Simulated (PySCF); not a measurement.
**CdH⁺: changing the method**

What do other methods print for CdH⁺?

The runs use PySCF 2.14.0; method and basis as typed in the scripts.

2 further runs of the same task are left out: 2 that didn't finish.

## (1) The system as given

CdH⁺: 2 atoms, charge 1, spin multiplicity 1.

Bond lengths: Cd1–H2 1.911 Å.

## (2) Base script

Contents of input.py:

```python
from pyscf import gto, scf, mp

mol = gto.M(
    atom='Cd 0 0 0; H 0 0 1.911',
    basis='crenbl',
    ecp={'Cd': 'crenbl'},
    charge=1,
    spin=0,
    verbose=4,
)
mf = scf.RHF(mol)
mf.kernel()
mp.MP2(mf).kernel()
mf.dip_moment()
print('orbital energies (hartree):', mf.mo_energy[..., max(0, mol.nelec[1]-3):mol.nelec[0]+3].round(4))
```

Launch:

```
$ OMP_NUM_THREADS=1 python input.py
```

Standard output (excerpt; [...] marks lines left out):

```text
[lines on the frontier levels of each cycle are left out]
PySCF version 2.14.0

[INPUT] verbose = 4
[INPUT] num. atoms = 2
[INPUT] num. electrons = 20
[INPUT] charge = 1
[INPUT] spin (= nelec alpha-beta = 2S) = 0
[INPUT] symmetry False subgroup None
[INPUT] Mole.unit = angstrom
[INPUT] Symbol           X                Y                Z      unit          X                Y                Z       unit  Magmom
[INPUT]  1 Cd     0.000000000000   0.000000000000   0.000000000000 AA    0.000000000000   0.000000000000   0.000000000000 Bohr   0.0
[INPUT]  2 H      0.000000000000   0.000000000000   1.911000000000 AA    0.000000000000   0.000000000000   3.611266624044 Bohr   0.0

nuclear repulsion = 5.53822303422292
number of shells = 18
number of NR pGTOs = 44
number of NR cGTOs = 44
basis = crenbl
ecp = {'Cd': 'crenbl'}

******** <class 'pyscf.scf.hf.RHF'> ********
method = RHF
initial guess = minao
damping factor = 0
level_shift factor = 0
DIIS = <class 'pyscf.scf.diis.CDIIS'>
diis_start_cycle = 1
diis_space = 8
diis_damp = 0
SCF conv_tol = 1e-09
SCF conv_tol_grad = None
SCF max_cycles = 50
direct_scf = True
direct_scf_tol = 1e-13
Set gradient conv threshold to 3.16228e-05
Initial guess from minao.
init E= -135.307809152115
cycle= 1 E= -165.642951324727  delta_E= -30.3  |g|=  2.3  |ddm|= 9.59
cycle= 2 E= -165.953908354451  delta_E= -0.311  |g|= 1.52  |ddm|= 3.24
cycle= 3 E= -166.186233052126  delta_E= -0.232  |g|= 0.0901  |ddm|= 1.03
cycle= 4 E= -166.187953741863  delta_E= -0.00172  |g|= 0.0148  |ddm|= 0.124
cycle= 5 E= -166.18817447906  delta_E= -0.000221  |g|= 0.00385  |ddm|= 0.0537
cycle= 6 E= -166.188190887333  delta_E= -1.64e-05  |g|= 0.000593  |ddm|= 0.0152
cycle= 7 E= -166.188191175101  delta_E= -2.88e-07  |g|= 0.000131  |ddm|= 0.00159
cycle= 8 E= -166.188191189485  delta_E= -1.44e-08  |g|= 1.74e-05  |ddm|= 0.000334
cycle= 9 E= -166.188191189697  delta_E= -2.12e-10  |g|= 3.17e-06  |ddm|= 4.73e-05
Extra cycle  E= -166.188191189699  delta_E= -1.76e-12  |g|= 1.77e-06  |ddm|= 5.44e-06
converged SCF energy = -166.188191189699

******** <class 'pyscf.mp.mp2.RMP2'> ********
nocc = 10, nmo = 44
E(RMP2) = -166.422959851857  E_corr = -0.234768662158549
E(SCS-RMP2) = -166.414428872389  E_corr = -0.226237682690217
E_corr(same-spin) = -0.0640208214231242
E_corr(oppo-spin) = -0.170747840735424

WARN: System has nonzero charge 1; the dipole moment is origin-dependent.
Location of origin: [0. 0. 0.]

Dipole moment(X, Y, Z, Debye):  0.00000,  0.00000, -2.60494
orbital energies (hartree): [-1.0357 -1.0357 -0.6186 -0.2564 -0.1491 -0.1491]
```

Wall time 2.4 s (1 thread of AMD EPYC 7R43, shared host); peak memory 0.11 GiB.

It gives: E(SCF) = -166.188191 Eh, 9 cycles, E(MP2) − E(SCF) = -0.23477 Eh.

The bond length is a typed value, not an optimised one. The dipole of an ion depends on the origin.

## (3) Stability test

Variant 1 changes step after the SCF: mp2 → stability.

Changes to input.py since step 2:

```diff
@@ -1,2 +1,2 @@
-from pyscf import gto, scf, mp
+from pyscf import gto, scf
 
@@ -12,3 +12,3 @@
 mf.kernel()
-mp.MP2(mf).kernel()
+mf.stability(internal=True, external=True)
 mf.dip_moment()
```

Launch:

```
$ OMP_NUM_THREADS=1 python input.py
```

Standard output (excerpt; [...] marks lines left out):

```text
[lines on the frontier levels of each cycle are left out]
PySCF version 2.14.0

[INPUT] verbose = 4
[INPUT] num. atoms = 2
[INPUT] num. electrons = 20
[INPUT] charge = 1
[INPUT] spin (= nelec alpha-beta = 2S) = 0
[INPUT] symmetry False subgroup None
[INPUT] Mole.unit = angstrom
[INPUT] Symbol           X                Y                Z      unit          X                Y                Z       unit  Magmom
[INPUT]  1 Cd     0.000000000000   0.000000000000   0.000000000000 AA    0.000000000000   0.000000000000   0.000000000000 Bohr   0.0
[INPUT]  2 H      0.000000000000   0.000000000000   1.911000000000 AA    0.000000000000   0.000000000000   3.611266624044 Bohr   0.0

nuclear repulsion = 5.53822303422292
number of shells = 18
number of NR pGTOs = 44
number of NR cGTOs = 44
basis = crenbl
ecp = {'Cd': 'crenbl'}

******** <class 'pyscf.scf.hf.RHF'> ********
method = RHF
initial guess = minao
damping factor = 0
level_shift factor = 0
DIIS = <class 'pyscf.scf.diis.CDIIS'>
diis_start_cycle = 1
diis_space = 8
diis_damp = 0
SCF conv_tol = 1e-09
SCF conv_tol_grad = None
SCF max_cycles = 50
direct_scf = True
direct_scf_tol = 1e-13
Set gradient conv threshold to 3.16228e-05
Initial guess from minao.
init E= -135.307809152115
cycle= 1 E= -165.642951324727  delta_E= -30.3  |g|=  2.3  |ddm|= 9.59
cycle= 2 E= -165.953908354451  delta_E= -0.311  |g|= 1.52  |ddm|= 3.24
cycle= 3 E= -166.186233052126  delta_E= -0.232  |g|= 0.0901  |ddm|= 1.03
cycle= 4 E= -166.187953741863  delta_E= -0.00172  |g|= 0.0148  |ddm|= 0.124
cycle= 5 E= -166.18817447906  delta_E= -0.000221  |g|= 0.00385  |ddm|= 0.0537
cycle= 6 E= -166.188190887333  delta_E= -1.64e-05  |g|= 0.000593  |ddm|= 0.0152
cycle= 7 E= -166.188191175101  delta_E= -2.88e-07  |g|= 0.000131  |ddm|= 0.00159
cycle= 8 E= -166.188191189485  delta_E= -1.44e-08  |g|= 1.74e-05  |ddm|= 0.000334
cycle= 9 E= -166.188191189697  delta_E= -2.12e-10  |g|= 3.17e-06  |ddm|= 4.73e-05
Extra cycle  E= -166.188191189699  delta_E= -1.76e-12  |g|= 1.77e-06  |ddm|= 5.44e-06
converged SCF energy = -166.188191189699
rhf_internal: lowest eigs of H = [0.97072909 1.21921972 1.2192239 ]
<class 'pyscf.scf.hf.RHF'> wavefunction is stable in the internal stability analysis
rhf_real2complex: lowest eigs of H = [0.15007785 0.2597527  0.2597606 ]
<class 'pyscf.scf.hf.RHF'> wavefunction is stable in the real -> complex stability analysis
rhf_external: lowest eigs of H = [-0.02740828  0.19259021  0.19260545]
<class 'pyscf.scf.hf.RHF'> wavefunction has an RHF/RKS -> UHF/UKS instability

WARN: System has nonzero charge 1; the dipole moment is origin-dependent.
Location of origin: [0. 0. 0.]

Dipole moment(X, Y, Z, Debye):  0.00000,  0.00000, -2.60494
orbital energies (hartree): [-1.0357 -1.0357 -0.6186 -0.2564 -0.1491 -0.1491]
```

It took 2.7 s on 1 thread of AMD EPYC 7R43, shared host.

Result: E(SCF) = -166.188191 Eh (no change), 9 cycles, internal stable; real -> complex stable; RHF/RKS -> UHF/UKS unstable.

## (4) Pw91 (RKS)

Variant 2 changes functional: none (Hartree–Fock) → pw91; SCF type: RHF → RKS; step after the SCF: mp2 → analyze.

Changes to input.py since step 2:

```diff
@@ -1,2 +1,2 @@
-from pyscf import gto, scf, mp
+from pyscf import gto, dft
 
@@ -10,5 +10,5 @@
 )
-mf = scf.RHF(mol)
+mf = dft.RKS(mol, xc='pw91')
 mf.kernel()
-mp.MP2(mf).kernel()
+mf.mulliken_pop()
 mf.dip_moment()
```

Launch:

```
$ OMP_NUM_THREADS=1 python input.py
```

Standard output:

```text
PySCF version 2.14.0

[INPUT] verbose = 4
[INPUT] num. atoms = 2
[INPUT] num. electrons = 20
[INPUT] charge = 1
[INPUT] spin (= nelec alpha-beta = 2S) = 0
[INPUT] symmetry False subgroup None
[INPUT] Mole.unit = angstrom
[INPUT] Symbol           X                Y                Z      unit          X                Y                Z       unit  Magmom
[INPUT]  1 Cd     0.000000000000   0.000000000000   0.000000000000 AA    0.000000000000   0.000000000000   0.000000000000 Bohr   0.0
[INPUT]  2 H      0.000000000000   0.000000000000   1.911000000000 AA    0.000000000000   0.000000000000   3.611266624044 Bohr   0.0

nuclear repulsion = 5.53822303422292
number of shells = 18
number of NR pGTOs = 44
number of NR cGTOs = 44
basis = crenbl
ecp = {'Cd': 'crenbl'}

******** <class 'pyscf.dft.rks.RKS'> ********
method = RKS
initial guess = minao
damping factor = 0
level_shift factor = 0
DIIS = <class 'pyscf.scf.diis.CDIIS'>
diis_start_cycle = 1
diis_space = 8
diis_damp = 0
SCF conv_tol = 1e-09
SCF conv_tol_grad = None
SCF max_cycles = 50
direct_scf = True
direct_scf_tol = 1e-13
XC library pyscf.dft.libxc version 7.0.0
    S. Lehtola, C. Steigemann, M. J.T. Oliveira, and M. A.L. Marques.,  SoftwareX 7, 1–5 (2018)
XC functionals = pw91
    J. P. Perdew. In P. Ziesche and H. Eschrig, editors, Proceedings of the 75. WE-Heraeus-Seminar and 21st Annual International Symposium on Electronic Structure of Solids, 11. Berlin, 1991. Akademie Verlag.
    J. P. Perdew, J. A. Chevary, S. H. Vosko, K. A. Jackson, M. R. Pederson, D. J. Singh, and C. Fiolhais.,  Phys. Rev. B 46, 6671 (1992)
    J. P. Perdew, J. A. Chevary, S. H. Vosko, K. A. Jackson, M. R. Pederson, D. J. Singh, and C. Fiolhais.,  Phys. Rev. B 48, 4978 (1993)
    J. P. Perdew. In P. Ziesche and H. Eschrig, editors, Proceedings of the 75. WE-Heraeus-Seminar and 21st Annual International Symposium on Electronic Structure of Solids, 11. Berlin, 1991. Akademie Verlag.
    J. P. Perdew, J. A. Chevary, S. H. Vosko, K. A. Jackson, M. R. Pederson, D. J. Singh, and C. Fiolhais.,  Phys. Rev. B 46, 6671 (1992)
    J. P. Perdew, J. A. Chevary, S. H. Vosko, K. A. Jackson, M. R. Pederson, D. J. Singh, and C. Fiolhais.,  Phys. Rev. B 48, 4978 (1993)
radial grids:
    Treutler-Ahlrichs [JCP 102, 346 (1995); DOI:10.1063/1.469408] (M4) radial grids

becke partition: Becke, JCP 88, 2547 (1988); DOI:10.1063/1.454033
pruning grids: <function nwchem_prune>
grids dens level: 3
symmetrized grids: False
atomic radii adjust function: <function treutler_atomic_radii_adjust>
small_rho_cutoff = 0
Set gradient conv threshold to 3.16228e-05
Initial guess from minao.
tot grids = 32200
init E= -136.948273242477
  HOMO = -0.671298250937552  LUMO = -0.494454706233304  gap/eV = 4.81216
cycle= 1 E= -165.726402388378  delta_E= -28.8  |g|= 3.77  |ddm|= 8.29

WARN: HOMO -0.163914388854173 == LUMO -0.163914388854169

cycle= 2 E= -153.401383611406  delta_E= 12.3  |g|= 7.72  |ddm|= 7.29
  HOMO = -0.731968562076862  LUMO = -0.55519156815595  gap/eV = 4.81035
cycle= 3 E= -166.867784374357  delta_E= -13.5  |g|= 1.05  |ddm|=    6
  HOMO = -0.586705261723871  LUMO = -0.394860083678941  gap/eV = 5.22037
cycle= 4 E= -166.977051143512  delta_E= -0.109  |g|= 0.515  |ddm|= 4.09
  HOMO = -0.506917637797879  LUMO = -0.378476550263664  gap/eV = 3.49506
cycle= 5 E= -167.02119060652  delta_E= -0.0441  |g|= 0.322  |ddm|= 2.69
  HOMO = -0.537454677551627  LUMO = -0.400246750959777  gap/eV = 3.73362
cycle= 6 E= -167.11312811271  delta_E= -0.0919  |g|= 0.0618  |ddm|= 1.45
  HOMO = -0.535407530564819  LUMO = -0.408799956887602  gap/eV = 3.44517
cycle= 7 E= -167.114789539235  delta_E= -0.00166  |g|= 0.0193  |ddm|= 0.114
  HOMO = -0.535382195000042  LUMO = -0.409292400681932  gap/eV = 3.43108
cycle= 8 E= -167.115043781672  delta_E= -0.000254  |g|= 0.00296  |ddm|= 0.0643
  HOMO = -0.5352204622498  LUMO = -0.409361458356974  gap/eV = 3.42480
cycle= 9 E= -167.115049511887  delta_E= -5.73e-06  |g|= 0.000619  |ddm|= 0.00806
  HOMO = -0.53517646710385  LUMO = -0.409367217198523  gap/eV = 3.42344
cycle= 10 E= -167.115049781488  delta_E= -2.7e-07  |g|= 4.65e-05  |ddm|= 0.00209
  HOMO = -0.535175855105163  LUMO = -0.409368952663771  gap/eV = 3.42338
cycle= 11 E= -167.115049782772  delta_E= -1.28e-09  |g|= 6.59e-06  |ddm|= 0.00014
  HOMO = -0.535175226718122  LUMO = -0.409368831861  gap/eV = 3.42337
cycle= 12 E= -167.115049782803  delta_E= -3.02e-11  |g|= 1.56e-07  |ddm|= 2.3e-05
  HOMO = -0.535175211816696  LUMO = -0.409368843209135  gap/eV = 3.42337
Extra cycle  E= -167.115049782802  delta_E= 2.27e-13  |g|= 4.12e-07  |ddm|= 1.84e-06
converged SCF energy = -167.115049782802
 ** Mulliken pop  **
pop of  0 Cd 4s          -1.38405
pop of  0 Cd 5s           2.60041
pop of  0 Cd 6s           0.79889
pop of  0 Cd 7s           0.91222
pop of  0 Cd 8s           0.16626
pop of  0 Cd 4px         -0.12973
pop of  0 Cd 4py         -0.12973
pop of  0 Cd 4pz         -0.13010
pop of  0 Cd 5px          1.28091
pop of  0 Cd 5py          1.28091
pop of  0 Cd 5pz          1.28333
pop of  0 Cd 6px          0.82981
pop of  0 Cd 6py          0.82981
pop of  0 Cd 6pz          0.82859
pop of  0 Cd 7px          0.02123
pop of  0 Cd 7py          0.02123
pop of  0 Cd 7pz          0.09729
pop of  0 Cd 8px         -0.00214
pop of  0 Cd 8py         -0.00214
pop of  0 Cd 8pz         -0.00431
pop of  0 Cd 4dxy         0.27360
pop of  0 Cd 4dyz         0.27185
pop of  0 Cd 4dz^2        0.26867
pop of  0 Cd 4dxz         0.27185
pop of  0 Cd 4dx2-y2      0.27360
pop of  0 Cd 5dxy         0.72230
pop of  0 Cd 5dyz         0.72173
pop of  0 Cd 5dz^2        0.71268
pop of  0 Cd 5dxz         0.72173
pop of  0 Cd 5dx2-y2      0.72230
pop of  0 Cd 6dxy         0.76668
pop of  0 Cd 6dyz         0.76213
pop of  0 Cd 6dz^2        0.75417
pop of  0 Cd 6dxz         0.76213
pop of  0 Cd 6dx2-y2      0.76668
pop of  0 Cd 7dxy         0.23741
pop of  0 Cd 7dyz         0.24421
pop of  0 Cd 7dz^2        0.25934
pop of  0 Cd 7dxz         0.24421
pop of  0 Cd 7dx2-y2      0.23741
pop of  1 H 1s            0.00446
pop of  1 H 2s            0.08122
pop of  1 H 3s            0.42575
pop of  1 H 4s            0.32518
 ** Mulliken atomic charges  **
charge of    0Cd =      0.83661
charge of    1H =      0.16339

WARN: System has nonzero charge 1; the dipole moment is origin-dependent.
Location of origin: [0. 0. 0.]

Dipole moment(X, Y, Z, Debye):  0.00000,  0.00000, -0.70353
orbital energies (hartree): [-0.7415 -0.7415 -0.5352 -0.4094 -0.269  -0.269 ]
```

It took 3.4 s on 1 thread of AMD EPYC 7R43, shared host; peak memory 0.16 GiB.

This run: E(SCF) = -167.115050 Eh, 12 cycles.

## (5) ROHF

Variant 3 changes SCF type: RHF → ROHF.

Changes to input.py since step 2:

```diff
@@ -10,3 +10,3 @@
 )
-mf = scf.RHF(mol)
+mf = scf.ROHF(mol)
 mf.kernel()
```

Launch:

```
$ OMP_NUM_THREADS=1 python input.py
```

Standard output (excerpt; [...] marks lines left out):

```text
[lines on the frontier levels of each cycle are left out]
PySCF version 2.14.0

[INPUT] verbose = 4
[INPUT] num. atoms = 2
[INPUT] num. electrons = 20
[INPUT] charge = 1
[INPUT] spin (= nelec alpha-beta = 2S) = 0
[INPUT] symmetry False subgroup None
[INPUT] Mole.unit = angstrom
[INPUT] Symbol           X                Y                Z      unit          X                Y                Z       unit  Magmom
[INPUT]  1 Cd     0.000000000000   0.000000000000   0.000000000000 AA    0.000000000000   0.000000000000   0.000000000000 Bohr   0.0
[INPUT]  2 H      0.000000000000   0.000000000000   1.911000000000 AA    0.000000000000   0.000000000000   3.611266624044 Bohr   0.0

nuclear repulsion = 5.53822303422292
number of shells = 18
number of NR pGTOs = 44
number of NR cGTOs = 44
basis = crenbl
ecp = {'Cd': 'crenbl'}

******** <class 'pyscf.scf.rohf.ROHF'> ********
method = ROHF
initial guess = minao
damping factor = 0
level_shift factor = 0
DIIS = <class 'pyscf.scf.diis.CDIIS'>
diis_start_cycle = 1
diis_space = 8
diis_damp = 0
SCF conv_tol = 1e-09
SCF conv_tol_grad = None
SCF max_cycles = 50
direct_scf = True
direct_scf_tol = 1e-13
num. doubly occ = 10  num. singly occ = 0
Set gradient conv threshold to 3.16228e-05
init E= -135.307809152115
cycle= 1 E= -165.642951324727  delta_E= -30.3  |g|=  2.3  |ddm|= 6.78
cycle= 2 E= -165.953908354452  delta_E= -0.311  |g|= 1.52  |ddm|= 2.29
cycle= 3 E= -166.186233052126  delta_E= -0.232  |g|= 0.0901  |ddm|= 0.725
cycle= 4 E= -166.187953741863  delta_E= -0.00172  |g|= 0.0148  |ddm|= 0.0878
cycle= 5 E= -166.18817447906  delta_E= -0.000221  |g|= 0.00385  |ddm|= 0.038
cycle= 6 E= -166.188190887333  delta_E= -1.64e-05  |g|= 0.000593  |ddm|= 0.0108
cycle= 7 E= -166.188191175101  delta_E= -2.88e-07  |g|= 0.000131  |ddm|= 0.00113
cycle= 8 E= -166.188191189485  delta_E= -1.44e-08  |g|= 1.74e-05  |ddm|= 0.000236
cycle= 9 E= -166.188191189697  delta_E= -2.12e-10  |g|= 3.17e-06  |ddm|= 3.34e-05
Extra cycle  E= -166.188191189699  delta_E= -1.82e-12  |g|= 1.77e-06  |ddm|= 3.85e-06
converged SCF energy = -166.188191189699

WARN: RMP2 method does not support ROHF method. ROHF object is converted to UHF object and UMP2 method is called.

******** <class 'pyscf.mp.ump2.UMP2'> ********
nocc = (np.int64(10), np.int64(10)), nmo = (44, 44)
E(UMP2) = -166.422959851857  E_corr = -0.234768662158552
E(SCS-UMP2) = -166.414428872389  E_corr = -0.226237682690221
E_corr(same-spin) = -0.0640208214231247
E_corr(oppo-spin) = -0.170747840735427

WARN: System has nonzero charge 1; the dipole moment is origin-dependent.
Location of origin: [0. 0. 0.]

Dipole moment(X, Y, Z, Debye):  0.00000,  0.00000, -2.60494
orbital energies (hartree): [-1.0357 -1.0357 -0.6186 -0.2564 -0.1491 -0.1491]
```

Run time: 2.5 s. Hardware: 1 thread of AMD EPYC 7R43, shared host.

Outcome: E(SCF) = -166.188191 Eh (no change), 9 cycles, E(MP2) − E(SCF) = -0.23477 Eh.

## (6) SCF alone

Variant 4 changes step after the SCF: mp2 → none.

Changes to input.py since step 2:

```diff
@@ -1,2 +1,2 @@
-from pyscf import gto, scf, mp
+from pyscf import gto, scf
 
@@ -12,3 +12,2 @@
 mf.kernel()
-mp.MP2(mf).kernel()
 mf.dip_moment()
```

Launch:

```
$ OMP_NUM_THREADS=1 python input.py
```

Standard output (excerpt; [...] marks lines left out):

```text
[lines on the frontier levels of each cycle are left out]
PySCF version 2.14.0

[INPUT] verbose = 4
[INPUT] num. atoms = 2
[INPUT] num. electrons = 20
[INPUT] charge = 1
[INPUT] spin (= nelec alpha-beta = 2S) = 0
[INPUT] symmetry False subgroup None
[INPUT] Mole.unit = angstrom
[INPUT] Symbol           X                Y                Z      unit          X                Y                Z       unit  Magmom
[INPUT]  1 Cd     0.000000000000   0.000000000000   0.000000000000 AA    0.000000000000   0.000000000000   0.000000000000 Bohr   0.0
[INPUT]  2 H      0.000000000000   0.000000000000   1.911000000000 AA    0.000000000000   0.000000000000   3.611266624044 Bohr   0.0

nuclear repulsion = 5.53822303422292
number of shells = 18
number of NR pGTOs = 44
number of NR cGTOs = 44
basis = crenbl
ecp = {'Cd': 'crenbl'}

******** <class 'pyscf.scf.hf.RHF'> ********
method = RHF
initial guess = minao
damping factor = 0
level_shift factor = 0
DIIS = <class 'pyscf.scf.diis.CDIIS'>
diis_start_cycle = 1
diis_space = 8
diis_damp = 0
SCF conv_tol = 1e-09
SCF conv_tol_grad = None
SCF max_cycles = 50
direct_scf = True
direct_scf_tol = 1e-13
Set gradient conv threshold to 3.16228e-05
Initial guess from minao.
init E= -135.307809152115
cycle= 1 E= -165.642951324727  delta_E= -30.3  |g|=  2.3  |ddm|= 9.59
cycle= 2 E= -165.953908354451  delta_E= -0.311  |g|= 1.52  |ddm|= 3.24
cycle= 3 E= -166.186233052126  delta_E= -0.232  |g|= 0.0901  |ddm|= 1.03
cycle= 4 E= -166.187953741863  delta_E= -0.00172  |g|= 0.0148  |ddm|= 0.124
cycle= 5 E= -166.18817447906  delta_E= -0.000221  |g|= 0.00385  |ddm|= 0.0537
cycle= 6 E= -166.188190887333  delta_E= -1.64e-05  |g|= 0.000593  |ddm|= 0.0152
cycle= 7 E= -166.188191175101  delta_E= -2.88e-07  |g|= 0.000131  |ddm|= 0.00159
cycle= 8 E= -166.188191189485  delta_E= -1.44e-08  |g|= 1.74e-05  |ddm|= 0.000334
cycle= 9 E= -166.188191189697  delta_E= -2.12e-10  |g|= 3.17e-06  |ddm|= 4.73e-05
Extra cycle  E= -166.188191189699  delta_E= -1.76e-12  |g|= 1.77e-06  |ddm|= 5.44e-06
converged SCF energy = -166.188191189699

WARN: System has nonzero charge 1; the dipole moment is origin-dependent.
Location of origin: [0. 0. 0.]

Dipole moment(X, Y, Z, Debye):  0.00000,  0.00000, -2.60494
orbital energies (hartree): [-1.0357 -1.0357 -0.6186 -0.2564 -0.1491 -0.1491]
```

It took 1.6 s on 1 thread of AMD EPYC 7R43, shared host.

Outcome: E(SCF) = -166.188191 Eh (no change), 9 cycles.

(Part 1 of 2 ends here.)
